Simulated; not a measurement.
**CH4AlBrOS: a spread of methods and bases**

Aim: run CH4AlBrOS under a spread of inputs, and see what each costs and gives.

Program: an electronic-structure code, Gaussian basis. Level of theory: the settings change from run to run. These are calculated values, not measurements.

### 1 The geometry

The structure was relaxed beforehand with PBE0-D4 in a triple-zeta def2 set.

SMILES `O[CH2][Al]([SH])[Br]`, 9 atoms, charge 0, spin multiplicity 1.

Atoms are counted from 1 here; the program's logs count them from 0.

Bond lengths: O1–C2 1.417 Å, O1–H6 0.961 Å, C2–Al3 1.966 Å, C2–H7 1.102 Å, C2–H8 1.102 Å, Al3–S4 2.178 Å, Al3–Br5 2.245 Å, S4–H9 1.346 Å. Angles: C2–O1–H6 108.9°, O1–C2–Al3 110.2°, O1–C2–H7 112.0°, O1–C2–H8 112.1°, Al3–C2–H7 108.2°, Al3–C2–H8 108.2°, H7–C2–H8 105.9°, C2–Al3–S4 120.3°, C2–Al3–Br5 123.6°, S4–Al3–Br5 116.0°, Al3–S4–H9 92.7°.

### 2 r2SCAN/STO-3G

Set apart from the defaults: high accuracy, the search for lower states set to full.

in.yaml

```yaml
crystal:
  periodic: [false, false, false]
  atoms:
    - {symbol: O, position_ang: [-1.657485, 0.630387, 0.831828]}
    - {symbol: C, position_ang: [-0.747300, -0.288864, 0.253991]}
    - {symbol: Al, position_ang: [0.917856, 0.627990, -0.246672]}
    - {symbol: S, position_ang: [2.550463, -0.481645, -1.166419]}
    - {symbol: Br, position_ang: [1.274339, 2.821615, 0.074496]}
    - {symbol: H, position_ang: [-2.463205, 0.163808, 1.068520]}
    - {symbol: H, position_ang: [-0.494250, -1.109666, 0.944182]}
    - {symbol: H, position_ang: [-1.160538, -0.768832, -0.647635]}
    - {symbol: H, position_ang: [1.868521, -1.640994, -1.129292]}
basis:
  gaussian: {orbitals: STO-3G}
hamiltonian: {xc: {name: r2SCAN}}
accuracy: high
scf: {lower_state_search: full}
output: {forces: true}
```

Command:

```
$ dft run in.yaml --threads 4 --pin off --events-out ev --progress --plain --max-ram 10444MiB
```

What it wrote, shortened:

```text
Functional definition: r2SCAN
  name "r2SCAN"
  cite "Furness, Kaplan, Ning, Perdew & Sun, J. Phys. Chem. Lett. 11, 8208 (2020) doi:10.1021/acs.jpclett.0c02405"
  cite "Furness, Kaplan, Ning, Perdew & Sun, J. Phys. Chem. Lett. 11, 9248 (2020) doi:10.1021/acs.jpclett.0c03077"
  parent r2scan
[...]
895 factors; integrals over basis functions are off by at most 2.4e-8 eV
[...]
mean field -89623.34346851 eV, -3293.5971235837 hartree, gradient 2.5e-8 eV, S^2 0.000000; 0 other end points of the search recorded, 0 dependent functions left out
[...]
reference -89623.34346900 eV, -3293.5971236016 hartree; 41, 41 occupied and 9, 9 virtual orbitals, 895 factors
Total energy: -89623.34346900 eV, -3293.5971236016 hartree
Atom 0 at    -1.657485     0.630387     0.831828 Å, force     2.127414     3.879392    -0.057268 eV/Å
Atom 1 at    -0.747300    -0.288864     0.253991 Å, force     1.088641    -0.269720    -0.513904 eV/Å
Atom 2 at     0.917856     0.627990    -0.246672 Å, force     0.908596     0.024811    -0.372002 eV/Å
Atom 3 at     2.550463    -0.481645    -1.166419 Å, force    -0.919388     1.130716     0.625689 eV/Å
Atom 4 at     1.274339     2.821615     0.074496 Å, force    -0.216475    -1.024448    -0.129594 eV/Å
Atom 5 at    -2.463205     0.163808     1.068520 Å, force    -2.746366    -2.393260     0.634780 eV/Å
Atom 6 at    -0.494250    -1.109666     0.944182 Å, force     0.149721    -0.564644     0.264787 eV/Å
Atom 7 at    -1.160538    -0.768832    -0.647635 Å, force    -0.158171    -0.407620    -0.469962 eV/Å
Atom 8 at     1.868521    -1.640994    -1.129292 Å, force    -0.233972    -0.375227     0.017475 eV/Å
Dipole moment:    -0.312119    -0.707095    -0.021522 e Å
```

Wall time 2.2 s (4 threads, shared host); peak memory 0.25 GiB.

Largest force 4.425 eV/Å, dipole 3.71 D.

### 3 B2PLYP/aug-cc-pVTZ

Set apart from the defaults: multiplicity 3, atoms shaken by 0.08 Å, finite nuclei.

in.yaml

```yaml
crystal:
  periodic: [false, false, false]
  atoms:
    - {symbol: O, position_ang: [-1.672515, 0.564891, 0.886773]}
    - {symbol: C, position_ang: [-0.755260, -0.371403, 0.215777]}
    - {symbol: Al, position_ang: [0.961144, 0.685254, -0.220547]}
    - {symbol: S, position_ang: [2.493028, -0.585561, -1.132874]}
    - {symbol: Br, position_ang: [1.273104, 2.756733, 0.069349]}
    - {symbol: H, position_ang: [-2.470487, 0.181309, 1.065822]}
    - {symbol: H, position_ang: [-0.353937, -1.205201, 0.883573]}
    - {symbol: H, position_ang: [-1.155680, -0.715185, -0.644474]}
    - {symbol: H, position_ang: [1.740377, -1.629089, -1.090665]}
basis:
  gaussian: {orbitals: aug-cc-pVTZ, nuclear_model: gaussian}
magnetization: {spin_polarized: true, initial_magnetization: 2}
hamiltonian: {xc: {name: B2PLYP}}
output: {forces: true}
```

The command is unchanged.

What it wrote, shortened:

```text
Functional definition: B2PLYP
  name "B2PLYP"
  cite "Grimme, J. Chem. Phys. 124, 034108 (2006) doi:10.1063/1.2148954"
  cite "Becke, Phys. Rev. A 38, 3098 (1988) doi:10.1103/PhysRevA.38.3098"
  cite "Lee, Yang & Parr, Phys. Rev. B 37, 785 (1988) doi:10.1103/PhysRevB.37.785"
[...]
2009 factors; integrals over basis functions are off by at most 9.8e-4 eV
[...]
mean field -90600.05922843 eV, -3329.4907657192 hartree, gradient 2.5e-6 eV, S^2 2.012218; 14 other end points of the search recorded, 0 dependent functions left out
21 core orbitals not correlated: weight in the atoms' cores, before any rotation towards them, 0.999 or more for the frozen orbitals, at most 0.001 for the correlated occupied ones
reference -90600.05944027 eV, -3329.4907735041 hartree; 21, 19 occupied and 301, 303 virtual orbitals, 2009 factors
second order -29.59665480 eV of doubles, -0.00000000 eV of singles
[...]
Total energy: -90608.05053707 eV, -3329.7844408947 hartree
Atom 0 at    -1.672515     0.564891     0.886773 Å, force     5.859964     0.206200    -1.727462 eV/Å
Atom 1 at    -0.755260    -0.371403     0.215777 Å, force    -2.475934     0.095950     4.313332 eV/Å
Atom 2 at     0.961144     0.685254    -0.220547 Å, force     1.518447    -1.496595     2.255157 eV/Å
Atom 3 at     2.493028    -0.585561    -1.132874 Å, force     0.891508     0.822050    -0.996152 eV/Å
Atom 4 at     1.273104     2.756733     0.069349 Å, force     0.011699     3.115629    -0.412613 eV/Å
Atom 5 at    -2.470487     0.181309     1.065822 Å, force    -3.494706    -1.832414     0.460129 eV/Å
Atom 6 at    -0.353937    -1.205201     0.883573 Å, force     0.052263     1.640063    -0.756358 eV/Å
Atom 7 at    -1.155680    -0.715185    -0.644474 Å, force    -1.540305    -0.987229    -3.130617 eV/Å
Atom 8 at     1.740377    -1.629089    -1.090665 Å, force    -0.822936    -1.563654    -0.005416 eV/Å
Dipole moment:    -0.858793    -0.692497    -0.299375 e Å
```

It took 3.3 min on 4 threads, shared host; peak memory 2.6 GiB.

Largest force 6.113 eV/Å, dipole 5.49 D, ⟨S²⟩ 2.012.

### 4 LC-wPBE/def2-mTZVP

This run has atoms shaken by 0.15 Å.

in.yaml

```yaml
crystal:
  periodic: [false, false, false]
  atoms:
    - {symbol: O, position_ang: [-1.817826, 0.558501, 0.727511]}
    - {symbol: C, position_ang: [-0.780226, -0.366904, 0.196850]}
    - {symbol: Al, position_ang: [0.795905, 0.514102, -0.115584]}
    - {symbol: S, position_ang: [2.643721, -0.278844, -1.208738]}
    - {symbol: Br, position_ang: [1.049612, 2.733159, -0.135942]}
    - {symbol: H, position_ang: [-2.462254, 0.171225, 1.062119]}
    - {symbol: H, position_ang: [-0.656970, -1.079462, 1.046219]}
    - {symbol: H, position_ang: [-1.186797, -0.585256, -0.391600]}
    - {symbol: H, position_ang: [1.804228, -1.750438, -0.917883]}
basis:
  gaussian: {orbitals: def2-mTZVP}
hamiltonian: {xc: {name: LC-wPBE}}
```

Launched as before.

What it wrote, shortened:

```text
Functional definition: LC-wPBE
  name "LC-wPBE"
  cite "Vydrov & Scuseria, J. Chem. Phys. 125, 234109 (2006) doi:10.1063/1.2409292"
  cite "Heyd & Scuseria, J. Chem. Phys. 120, 7274 (2004) doi:10.1063/1.1668634"
  cite "Ernzerhof & Perdew, J. Chem. Phys. 109, 3313 (1998) doi:10.1063/1.476928"
  cite "Perdew, Burke & Ernzerhof, Phys. Rev. Lett. 77, 3865 (1996) doi:10.1103/PhysRevLett.77.3865"
  parent pbe
[...]
1335 factors; their error is unknown
446 factors; integrals over basis functions are off by at most 1.9e-5 eV
[...]
mean field -90607.87878152 eV, -3329.7781289947 hartree, gradient 6.1e-5 eV, S^2 0.000000; 0 other end points of the search recorded, 0 dependent functions left out
reference -90607.87878152 eV, -3329.7781289949 hartree; 41, 41 occupied and 94, 94 virtual orbitals, 1335 factors
Total energy: -90607.87878152 eV, -3329.7781289949 hartree
```

It took 1.4 s on 4 threads, shared host; peak memory 0.27 GiB.

### 5 PBE0/def2-TZVPP

Set apart from the defaults: density fitting with def2-universal-jkfit, the search for lower states set to full.

in.yaml

```yaml
crystal:
  periodic: [false, false, false]
  atoms:
    - {symbol: O, position_ang: [-1.657485, 0.630387, 0.831828]}
    - {symbol: C, position_ang: [-0.747300, -0.288864, 0.253991]}
    - {symbol: Al, position_ang: [0.917856, 0.627990, -0.246672]}
    - {symbol: S, position_ang: [2.550463, -0.481645, -1.166419]}
    - {symbol: Br, position_ang: [1.274339, 2.821615, 0.074496]}
    - {symbol: H, position_ang: [-2.463205, 0.163808, 1.068520]}
    - {symbol: H, position_ang: [-0.494250, -1.109666, 0.944182]}
    - {symbol: H, position_ang: [-1.160538, -0.768832, -0.647635]}
    - {symbol: H, position_ang: [1.868521, -1.640994, -1.129292]}
basis:
  gaussian: {orbitals: def2-TZVPP, fitting: {mean_field: def2-universal-jkfit}}
hamiltonian: {xc: {name: PBE0}}
scf: {lower_state_search: full}
output: {forces: true}
```

Same command.

What it wrote, shortened:

```text
Functional definition: PBE0
  name "PBE0"
  cite "Adamo & Barone, J. Chem. Phys. 110, 6158 (1999) doi:10.1063/1.478522"
  cite "Perdew, Burke & Ernzerhof, Phys. Rev. Lett. 77, 3865 (1996) doi:10.1103/PhysRevLett.77.3865"
  parent pbe
[...]
746 factors; integrals over basis functions are off by at most 1.3e0 eV
[...]
mean field -90614.22070612 eV, -3330.0111904251 hartree, gradient 5.5e-5 eV, S^2 0.000000; 0 other end points of the search recorded, 0 dependent functions left out
[...]
reference -90614.22073879 eV, -3330.0111916258 hartree; 41, 41 occupied and 209, 209 virtual orbitals, 746 factors
Total energy: -90614.22073879 eV, -3330.0111916258 hartree
Atom 0 at    -1.657485     0.630387     0.831828 Å, force    -0.108048    -0.072745     0.029204 eV/Å
Atom 1 at    -0.747300    -0.288864     0.253991 Å, force     0.000557    -0.030469    -0.006826 eV/Å
Atom 2 at     0.917856     0.627990    -0.246672 Å, force     0.001249     0.000312     0.001373 eV/Å
Atom 3 at     2.550463    -0.481645    -1.166419 Å, force     0.010460    -0.029626    -0.011167 eV/Å
Atom 4 at     1.274339     2.821615     0.074496 Å, force     0.007205     0.030448     0.002990 eV/Å
Atom 5 at    -2.463205     0.163808     1.068520 Å, force     0.086909     0.060744    -0.023106 eV/Å
Atom 6 at    -0.494250    -1.109666     0.944182 Å, force    -0.016742     0.021185    -0.019004 eV/Å
Atom 7 at    -1.160538    -0.768832    -0.647635 Å, force     0.003615     0.010190     0.030663 eV/Å
Atom 8 at     1.868521    -1.640994    -1.129292 Å, force     0.014796     0.009961    -0.004126 eV/Å
Dipole moment:    -0.420209    -0.620163     0.042434 e Å
```

Wall time 2.4 s (4 threads, shared host); peak memory 0.48 GiB.

Largest force 0.133 eV/Å, dipole 3.60 D.

### 6 wB97X-V/cc-pVTZ

Changes to in.yaml since step 5:

```diff
@@ -13,5 +13,3 @@
 basis:
-  gaussian: {orbitals: def2-TZVPP, fitting: {mean_field: def2-universal-jkfit}}
-hamiltonian: {xc: {name: PBE0}}
-scf: {lower_state_search: full}
-output: {forces: true}
+  gaussian: {orbitals: cc-pVTZ}
+hamiltonian: {xc: {name: wB97X-V}}
```

Launched as before.

What it wrote, shortened:

```text
Functional definition: wB97X-V
  name "wB97X-V"
  cite "Mardirossian & Head-Gordon, Phys. Chem. Chem. Phys. 16, 9904 (2014) doi:10.1039/C3CP54374A"
  cite "Becke, J. Chem. Phys. 107, 8554 (1997) doi:10.1063/1.475007"
  cite "Vydrov & Van Voorhis, J. Chem. Phys. 133, 244103 (2010) doi:10.1063/1.3521275"
[...]
      + integral(e_c_pw_opposite_spin*poly(b97_u_opposite, cos0, cos1)) + vv10(b, c)
1538 factors; their error is unknown
309 factors; integrals over basis functions are off by at most 2.1e-5 eV
[...]
mean field -90623.76492119 eV, -3330.3619338596 hartree, gradient 5.7e-5 eV, S^2 0.000000; 0 other end points of the search recorded, 0 dependent functions left out
reference -90623.76491911 eV, -3330.3619337832 hartree; 41, 41 occupied and 186, 186 virtual orbitals, 1538 factors
Total energy: -90623.76491911 eV, -3330.3619337832 hartree
```

It took 5.5 s on 4 threads, shared host; peak memory 0.78 GiB.

(Part 1 of 2 ends here.)
